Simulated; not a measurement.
# MnCuO2: magnetic states

This session on MnCuO2 sets out to find which magnetic order is lowest.

A COD entry behind a cell of this session may itself be a prediction, so a difference from it is no test against experiment.

Method: DFT PBE, scalar-relativistic, plane waves, PAW for the base; runs at other levels say so in their headings and inputs.

**1. Starting point**

It takes space group C2/m (No. 12, monoclinic). Conventional cell: a = 5.530 Å, b = 2.884 Å, c = 5.898 Å, α = 90.00°, β = 104.60°, γ = 90.00°. Mn (site symmetry 2/m) is surrounded by 6 O at 1.79 to 2.24 Å. Around Cu (site symmetry 2/m) lie 2 O at 2.04 Å. O (site symmetry m) is surrounded by 3 Mn at 1.79 to 2.24 Å and 1 Cu at 2.04 Å.

Structure file:

```cif
data_structure
_symmetry_space_group_name_H-M 'C2/m'
_symmetry_Int_Tables_number 12
_cell_length_a 5.5300
_cell_length_b 2.8840
_cell_length_c 5.8980
_cell_angle_alpha 90.000
_cell_angle_beta 104.600
_cell_angle_gamma 90.000
_cell_volume 91.03
loop_
_atom_site_label
_atom_site_type_symbol
_atom_site_symmetry_multiplicity
_atom_site_Wyckoff_symbol
_atom_site_fract_x
_atom_site_fract_y
_atom_site_fract_z
_atom_site_occupancy
Mn1 Mn 2 a 0.00000 0.00000 0.00000 1
Cu1 Cu 2 d 0.00000 0.50000 0.50000 1
O1 O 4 i 0.91600 0.50000 0.14300 1
```

Source of the structure: the Crystallography Open Database. It is taken as it stands there.

**2. The base input**

Input file input.yaml:

```yaml
crystal:
  lattice:
    - [2.765, -1.442, 0.0]
    - [2.765, 1.442, 0.0]
    - [-1.48671, 0.0, 5.70755]
  atoms:
    - { symbol: Mn, position: [0.0, 0.0, 0.0], spin: 3.13 }
    - { symbol: Cu, position: [0.5, 0.5, 0.5] }
    - { symbol: O, position: [0.416, 0.416, 0.143] }
    - { symbol: O, position: [0.584, 0.584, 0.857] }
basis:
  ecutwfc: 420
kpoints:
  mp_grid: { grid: [16, 16, 8] }
hamiltonian:
  xc: pbe
scf:
  occupations: { method: gaussian, width: 0.1 }
output:
  forces: true
  stress: true
  eigenvalues: true
  populations: true
  write_density: true
  write_potential: true
  elf: true
  volumetric_format: npy
magnetization:
  spin_polarized: true
```

It was run beforehand and gave: -2914.3097 eV/atom at zero smearing, pressure 21.50 GPa, largest force 6.283 eV/Å, no gap on the mesh, site moments Mn +2.86, O +0.09 (×2) μB, in 13 SCF cycles and 2.4 min.

**3. Relaxation, start: no spin polarisation**

input.yaml: that of step 2 with these lines changed.

```diff
@@ -6,3 +6,3 @@
   atoms:
-    - { symbol: Mn, position: [0.0, 0.0, 0.0], spin: 3.13 }
+    - { symbol: Mn, position: [0.0, 0.0, 0.0] }
     - { symbol: Cu, position: [0.5, 0.5, 0.5] }
@@ -18,2 +18,3 @@
   occupations: { method: gaussian, width: 0.1 }
+  lower_state_search: "off"
 output:
@@ -22,3 +23,2 @@
   eigenvalues: true
-  populations: true
   write_density: true
@@ -27,3 +27,6 @@
   volumetric_format: npy
-magnetization:
-  spin_polarized: true
+relax:
+  adjacent_minimum: "off"
+  f_tol: 0.01
+  max_steps: 60
+  cell: { stress_tol: 0.05 }
```

Run with:

```
dft run input.yaml --threads 1 --pin off --max-ram 2560MiB --backend cpu --events-out ev --progress --plain --runs-dir out
```

Standard output:

```text
Warning: RAYON_NUM_THREADS=1 ignored (pool sized by the plan → 1); use --threads N
Engine: dft, aarch64-unknown-linux-gnu
Pseudopotentials: kind: paw
Pseudopotential: Mn, paw, valence charge 15, recommended cutoff 420 eV (normal), Mn.paw
Pseudopotential: Cu, paw, valence charge 19, recommended cutoff 420 eV (normal), Cu.paw
Pseudopotential: O, paw, valence charge 6, recommended cutoff 420 eV (normal), O.paw
Functional definition: PBE
  parameter kappa = 0.804
  parameter beta = 0.06672455060314922
  exchange = pbe_x(kappa = kappa, mu = beta*pi^2/3)
  correlation = pbe_c(beta = beta)
Crystal: 4 atoms, lattice volume = 45.513 Å³
Basis set: ecut = 420 eV, 883 PW (Γ), exchange–correlation on 48×48×80 points (8 copies of the dense FFT grid, shifted against one another)
Bands: 28, of which v1, the nominal top of the filled ones, is band 23 counted from 1 (22 counted from 0)
Symmetry: 4 space group operations
Space group: C2/m (ITA 12), of the structure as read, at distance tolerance 3.6e-5 Å
k-points: 554 of 2048
Non-local potential: Mn, projectors of the file, l = 0: 3, l = 1: 2, l = 2: 3, l = 3: 1
Non-local potential: Cu, projectors of the file, l = 0: 3, l = 1: 2, l = 2: 3, l = 3: 1
Non-local potential: O, projectors of the file, l = 0: 2, l = 1: 2, l = 2: 1
PAW form: soft (Blöchl's): semilocal exchange-correlation on the pseudo side does not see the compensation charge
PAW one-centre angular grid: Mn, 590 points (default); XC on 64 Gauss nodes
PAW one-centre angular grid: Cu, 590 points (default); XC on 64 Gauss nodes
PAW one-centre angular grid: O, 110 points (default); XC on 64 Gauss nodes
Initial density: superposition of atomic densities (neutral atoms: chi_scale 0, normalization atom), corrected by the library's trained network
Initial wavefunctions: pseudopotential atomic-orbital guess
Functional: x = pbe(κ = 0.804, μ = 0.2195149727645171), c = pbe(β = 0.06672455060314922)
SCF iter   1: F=—  HF=-11656.362636 eV  |F-HF|=—  |Δ(HF+E_count)|=         —  Δρ=7.26e-3  dr2=7.15e-3  ethr=1.77e-3  ⟨swp⟩=4.4  Hψ=52643  notcnv=0
preconditioner: auto → LDOS  [metal: Δε(μ)=0.001 eV  Ē_g=8.400 eV  σ=0.100 eV  W_gap=0.01  n_scr=16 (ndim 8)  ℏωp=30.1 eV  f_vac=0.030  D(μ)=5.52/eV (n_scr^D=78)  β→1.0]
SCF iter   2: F=—  HF=-11656.366539 eV  |F-HF|=—  |Δ(HF+E_count)|=   3.90e-3  Δρ=1.08e-2  dr2=1.46e-2  ethr=1.55e-5  ⟨swp⟩=2.0  Hψ=32612  notcnv=0
SCF iter   3: F=—  HF=-11656.362361 eV  |F-HF|=—  |Δ(HF+E_count)|=   4.18e-3  Δρ=2.11e-3  dr2=6.95e-4  ethr=1.55e-5  ⟨swp⟩=2.0  Hψ=25703  notcnv=0
SCF iter   4: F=—  HF=-11656.362281 eV  |F-HF|=—  |Δ(HF+E_count)|=   7.96e-5  Δρ=1.49e-3  dr2=5.70e-4  ethr=1.51e-6  ⟨swp⟩=2.0  Hψ=26719  notcnv=0
SCF iter   5: F=—  HF=-11656.362178 eV  |F-HF|=—  |Δ(HF+E_count)|=   1.03e-4  Δρ=3.01e-4  dr2=2.43e-5  ethr=1.24e-6  ⟨swp⟩=2.0  Hψ=18205  notcnv=0
SCF iter   6: F=—  HF=-11656.362128 eV  |F-HF|=—  |Δ(HF+E_count)|=   4.99e-5  Δρ=1.78e-4  dr2=7.40e-6  ethr=5.28e-8  ⟨swp⟩=2.4  Hψ=22777  notcnv=0
SCF iter   7: F=—  HF=-11656.362127 eV  |F-HF|=—  |Δ(HF+E_count)|=   1.02e-6  Δρ=5.25e-5  dr2=1.34e-6  ethr=1.61e-8  ⟨swp⟩=1.0  Hψ=15483  notcnv=0
SCF iter   8: F=—  HF=-11656.362127 eV  |F-HF|=—  |Δ(HF+E_count)|=   5.88e-8  Δρ=3.14e-5  dr2=4.65e-7  ethr=2.91e-9  ⟨swp⟩=1.0  Hψ=15465  notcnv=0
SCF iter   9: F=-11656.362127 eV  HF=-11656.362127 eV  |F-HF|=1.27e-8  |Δ(HF+E_count)|=   3.41e-8  Δρ=4.92e-6  dr2=1.59e-8  ethr=2.17e-10  ⟨swp⟩=6.6  Hψ=99081  notcnv=0
SCF 1 converged in 9 iterations: F = -11656.362127 eV  dr2 = 1.59e-8
relax step   1: F+E_penalty+E_count = -11656.36212671 eV  Δ(F+E_penalty+E_count) = +0.000e0 eV  max|allowed force component| = 3.891e0 eV/Å  Δτ_max = 0.0000 Å  P = +7.330 GPa  Ω = 45.513 Å³  (9 SCF iters, dr2 threshold 1.00e-7 eV, accepted)
[... from here on, the SCF cycles and remarks between the steps are left out ...]
relax step   2: F+E_penalty+E_count = -11657.07706071 eV  Δ(F+E_penalty+E_count) = -7.149e-1 eV  max|allowed force component| = 2.400e0 eV/Å  Δτ_max = 0.0911 Å  P = +2.355 GPa  Ω = 43.853 Å³  energy of the carried Pulay correction = +5.938e-3 eV  (9 SCF iters, dr2 threshold 4.00e-7 eV, accepted)
relax step   3: F+E_penalty+E_count = -11657.65978076 eV  Δ(F+E_penalty+E_count) = -5.827e-1 eV  max|allowed force component| = 9.842e-1 eV/Å  Δτ_max = 0.0960 Å  P = -1.829 GPa  Ω = 42.033 Å³  energy of the carried Pulay correction = +1.270e-2 eV  (10 SCF iters, dr2 threshold 4.00e-7 eV, accepted)
relax step   4: F+E_penalty+E_count = -11657.90390631 eV  Δ(F+E_penalty+E_count) = -2.441e-1 eV  max|allowed force component| = 2.947e-1 eV/Å  Δτ_max = 0.0751 Å  P = +2.187 GPa  Ω = 39.762 Å³  energy of the carried Pulay correction = +2.155e-2 eV  (10 SCF iters, dr2 threshold 4.00e-7 eV, accepted)
relax step   5: F+E_penalty+E_count = -11657.94317080 eV  Δ(F+E_penalty+E_count) = -3.926e-2 eV  max|allowed force component| = 3.091e-1 eV/Å  Δτ_max = 0.0599 Å  P = -2.524 GPa  Ω = 39.547 Å³  energy of the carried Pulay correction = +2.242e-2 eV  (9 SCF iters, dr2 threshold 4.00e-7 eV, accepted)
relax step   6: F+E_penalty+E_count = -11657.95660765 eV  Δ(F+E_penalty+E_count) = -1.344e-2 eV  max|allowed force component| = 1.600e-1 eV/Å  Δτ_max = 0.0343 Å  P = +0.725 GPa  Ω = 39.326 Å³  energy of the carried Pulay correction = +2.331e-2 eV  (9 SCF iters, dr2 threshold 4.00e-7 eV, accepted)
relax step   7: F+E_penalty+E_count = -11657.95783205 eV  Δ(F+E_penalty+E_count) = -1.224e-3 eV  max|allowed force component| = 4.982e-3 eV/Å  Δτ_max = 0.0071 Å  P = +0.018 GPa  Ω = 39.361 Å³  energy of the carried Pulay correction = +2.317e-2 eV  (7 SCF iters, dr2 threshold 4.00e-7 eV, accepted)
relax step   8: F+E_penalty+E_count = -11657.95780092 eV  Δ(F+E_penalty+E_count) = +3.113e-5 eV  max|allowed force component| = 4.147e-4 eV/Å  Δτ_max = 0.0012 Å  P = +0.006 GPa  Ω = 39.371 Å³  energy of the carried Pulay correction = +2.313e-2 eV  (6 SCF iters, dr2 threshold 1.33e-8 eV, accepted)
relax step   9: F+E_penalty+E_count = -11657.95352438 eV  Δ(F+E_penalty+E_count) = +4.277e-3 eV  max|allowed force component| = 4.234e-3 eV/Å  Δτ_max = 0.0000 Å  P = -0.186 GPa  Ω = 39.371 Å³  stress off target by 5.26e-1 GPa  SCF on the basis re-selected at this cell (its energy is not comparable with the rows above)  (10 SCF iters)
relax step  10: F+E_penalty+E_count = -11657.95429971 eV  Δ(F+E_penalty+E_count) = -7.753e-4 eV  max|allowed force component| = 1.159e-3 eV/Å  Δτ_max = 0.0032 Å  P = +0.025 GPa  Ω = 39.270 Å³  energy of the carried Pulay correction = +4.354e-4 eV  (6 SCF iters, dr2 threshold 4.00e-7 eV, accepted)
relax step  11: F+E_penalty+E_count = -11657.95387745 eV  Δ(F+E_penalty+E_count) = +4.223e-4 eV  max|allowed force component| = 1.349e-3 eV/Å  Δτ_max = 0.0000 Å  P = +0.009 GPa  Ω = 39.270 Å³  stress off target by 5.52e-2 GPa  SCF on the basis re-selected at this cell (its energy is not comparable with the rows above)  (7 SCF iters)
relax step  12: F+E_penalty+E_count = -11657.95388543 eV  Δ(F+E_penalty+E_count) = -7.985e-6 eV  max|allowed force component| = 5.802e-5 eV/Å  Δτ_max = 0.0004 Å  P = +0.000 GPa  Ω = 39.269 Å³  energy of the carried Pulay correction = +6.010e-6 eV  (6 SCF iters, dr2 threshold 7.63e-9 eV, accepted)
relax step  13: F+E_penalty+E_count = -11657.95387451 eV  Δ(F+E_penalty+E_count) = +1.092e-5 eV  max|allowed force component| = 5.889e-5 eV/Å  Δτ_max = 0.0000 Å  P = +0.000 GPa  Ω = 39.269 Å³  stress off target by 3.77e-3 GPa  SCF on the basis re-selected at this cell (its energy is not comparable with the rows above)  (6 SCF iters)
basis re-selected at this cell: Δ(F+E_penalty+E_count) = +1.092e-5 eV, ΔP = -0.000 GPa vs the last step (what re-selecting the basis moved, of the pressure what is left beyond the Pulay correction that the steps carried, after the strain that the cell walked since its last selection, with what the two solves' SCF thresholds leave and, on support functions, any second-order correction that the steps lacked; it is no measure of the basis error at this ecutwfc). This SCF's stress stands 3.77e-3 GPa from its target on what of the cell is left free (relax.cell.stress_tol is 5.00e-2 GPa) and its largest allowed force component is 5.89e-5 eV/Å (relax.f_tol is 1.00e-2 eV/Å): within both
SCF converged after 6 iterations
Free energy (F): -11657.953875 eV
Harris-Foulkes:  -11657.953875 eV  (|F-HF|=7.28e-12)
Internal energy: -11657.928103 eV  (E = F + TS)
E sigma→0 (E₀):  -11657.940989 eV
Entropy (-TS):   -0.025772 eV (-6.443 meV/atom)
Fermi energy:    13.597785 eV
--- Per-component energies (eV) ---
  E_band       = -646.546913
  E_kinetic    = 954.523936
  E_local      = -7032.633528  (includes V_loc(G=0)·N_el)
  E_nonlocal   = 728.075790
  E_hartree    = 2985.449337
  E_xc         = -349.664662
  E_vxc        = -448.072112  (∫ρ·V_xc dr)
  E_paw        = -3277.548234  (= ΣΔE_a)
  E_vpaw       = -819.344618  (= ΣTr[D̂ρ^β])
  E_aug_tail   = 0.004991  (compensation charges beyond the density's cutoff)
  E_ewald      = -5666.135732
  E_smearing   = -0.025772  (= −TS)
  E_closure    = 0.000000  (closes the sum)
  Σ components = -11657.953875   (vs F -11657.953875, Δ=0.00e0)
--- Forces (eV/Å), atoms counted from 1 ---
  atom   1  Mn    -0.00000000     0.00000000     0.00000000
  atom   2  Cu     0.00000000     0.00000000     0.00000000
  atom   3  O      0.00005889    -0.00000000     0.00002680
  atom   4  O     -0.00005889     0.00000000    -0.00002680
  max |Σ_I F_I| component: 3.39e-21 eV/Å
--- Stress (GPa, compression-positive) ---
       -0.001783       0.000000      -0.001499
        0.000000      -0.000649      -0.000000
       -0.001499      -0.000000       0.003368
  P = ⅓ Tr σ = 0.0003 GPa (0.003 kbar)
--- Band table (eV; the first three rows and the last of 554) ---
  k-point 0: bands = ["-98.8815", "-66.3579", "-56.3982", "-56.1808", "-56.1808", "-35.0858", "-35.0307", "-35.0306", "-7.3095", "-6.0264", "4.6023", "8.1597", "8.1598", "8.7329", "8.8331", "10.8880", "10.8881", "10.9697", "10.9697", "11.4422", "11.4422", "12.2052", "12.6663", "12.6663", "15.5825", "15.8164", "15.8164", "20.9871"]
[... 3 lines left out ...]
--- Relaxed structure (10 steps of the walk, 10 accepted, 3 SCFs on fresh bases) ---
  F+E_penalty+E_count = -11657.95387451 eV   max|allowed force component| = 5.889e-5 eV/Å   (the final SCF, on the basis selected at the relaxed cell)
  cell:  # Å, volume = 39.2692 Å³
    - [2.3755142634849835, -1.3720425037225161, -0.06655596566711458]
    - [2.3755142634849835, 1.3720425037225161, -0.06655596566711455]
    - [-1.4146735307447011, 4.547823959002561e-17, 6.063804661132403]
  atoms:
    - { symbol: Mn, position: [3.1369321446235195e-19, 3.1369321446235205e-19, 1.6550960459577808e-35] }
    - { symbol: Cu, position: [0.4999999999999999, 0.5, 0.5] }
    - { symbol: O, position: [0.3958535073025617, 0.3958535073025617, 0.18759843740466325] }
    - { symbol: O, position: [0.6041464926974379, 0.604146492697438, 0.8124015625953367] }
```

Wall time 9.3 min (1 thread of Arm Neoverse V2, shared host); peak memory 0.8 GiB.

Step by step:

| step | E - E(step 1) (eV/cell) | largest force component (eV/Å) | pressure (GPa) | volume (Å³) |
| --- | --- | --- | --- | --- |
| 1 | 0.0000 | 3.8907 | 7.33 | 45.51 |
| 2 | -0.7149 | 2.4005 | 2.35 | 43.85 |
| 3 | -1.2977 | 0.9842 | -1.83 | 42.03 |
| 4 | -1.5418 | 0.2947 | 2.19 | 39.76 |
| 5 | -1.5810 | 0.3091 | -2.52 | 39.55 |
| 6 | -1.5945 | 0.1600 | 0.73 | 39.33 |
| 7 | -1.5957 | 0.0050 | 0.02 | 39.36 |
| 8 | -1.5957 | 0.0004 | 0.01 | 39.37 |
| 9 | -1.5914 | 0.0042 | -0.19 | 39.37 |
| 10 | -1.5922 | 0.0012 | 0.03 | 39.27 |
| 11 | -1.5917 | 0.0013 | 0.01 | 39.27 |
| 12 | -1.5918 | 0.0001 | 0.00 | 39.27 |
| 13 | -1.5917 | 0.0001 | 0.00 | 39.27 |

Step 1 is the start. Steps 9, 11, 13 each repeat the geometry before them on a plane-wave basis chosen anew, so the energy can jump there without any move.

Lengths and angles in the start's conventional setting:

|  | before | after | change |
| --- | --- | --- | --- |
| a (Å) | 5.530 | 4.753 | -14.1 % |
| b (Å) | 2.884 | 2.744 | -4.9 % |
| c (Å) | 5.898 | 6.227 | +5.6 % |
| β (°) | 104.60 | 104.74 | +0.1 % |
| volume (Å³/atom) | 11.38 | 9.82 | -13.7 % |
| shortest distance (Å) | 1.790 | 1.881 | +5.1 % |
| space group (0.01 Å) | C2/m | R-3m | changed |

Axes a, b and c in the maps are those of this run's conventional cell (a, b, c = 2.744, 2.744, 18.065 Å).

Density in a lattice plane of the grid's cell (edges 2.74 and 18.07 Å, at 0.000 of the third edge), which holds Mn and Cu and O.

Values in e/Å³, 12 rows by 6 columns:
```
 0.09  0.13  0.30  0.48  0.30  0.14
 0.14  0.20  0.52  1.04  0.53  0.20
 0.05  0.10  0.30  0.51  0.31  0.10
 0.27  0.29  0.57  1.10  0.58  0.29
 4.78  2.08  0.33  0.10  0.33  2.07
70.12 12.95  0.65  0.21  0.65 12.95
 4.78  2.07  0.33  0.10  0.33  2.08
 0.27  0.29  0.58  1.10  0.57  0.29
 0.05  0.10  0.31  0.51  0.30  0.10
 0.14  0.20  0.53  1.04  0.52  0.20
 0.09  0.14  0.30  0.48  0.30  0.13
28.31  9.46  0.69  0.26  0.69  9.46
```
Columns run along the first of these edges and rows up along the second, over one cell in 6 and 12 even steps from the bottom left corner. Atoms in the plane (fractional): Mn at (0.00, 0.00), Cu at (0.00, 0.50), O at (1.00, 0.40), O at (0.00, 0.60).

ELF in the same plane.

Ten even steps from '0' (0.02) to '9' (0.93):
```
214741
002320
111111
111111
004640
012221
531213
385058
211011
941114
211011
385058
531213
012221
004640
111111
111111
002320
214741
971117
```
Columns run along the first of these edges and rows up along the second, over one cell in 6 and 20 even steps from the bottom left corner. Atoms in the plane (fractional): Mn at (0.00, 0.00), Cu at (0.00, 0.50), O at (1.00, 0.40), O at (0.00, 0.60).

Both are smooth fields of the valence electrons: close to the nuclei they are not physical.

The highest ELF values outside the cores: 0.85 in the shell around O, 0.6 Å from O; 0.84 on the O–Mn line, 0.7 Å from O; 0.82 beside O, off the lines to its neighbours, 0.6 Å from O.

Result: -2914.4852 eV/atom at zero smearing, volume 9.82 Å³/atom and no gap on the mesh.

[end of part 1 of 2]
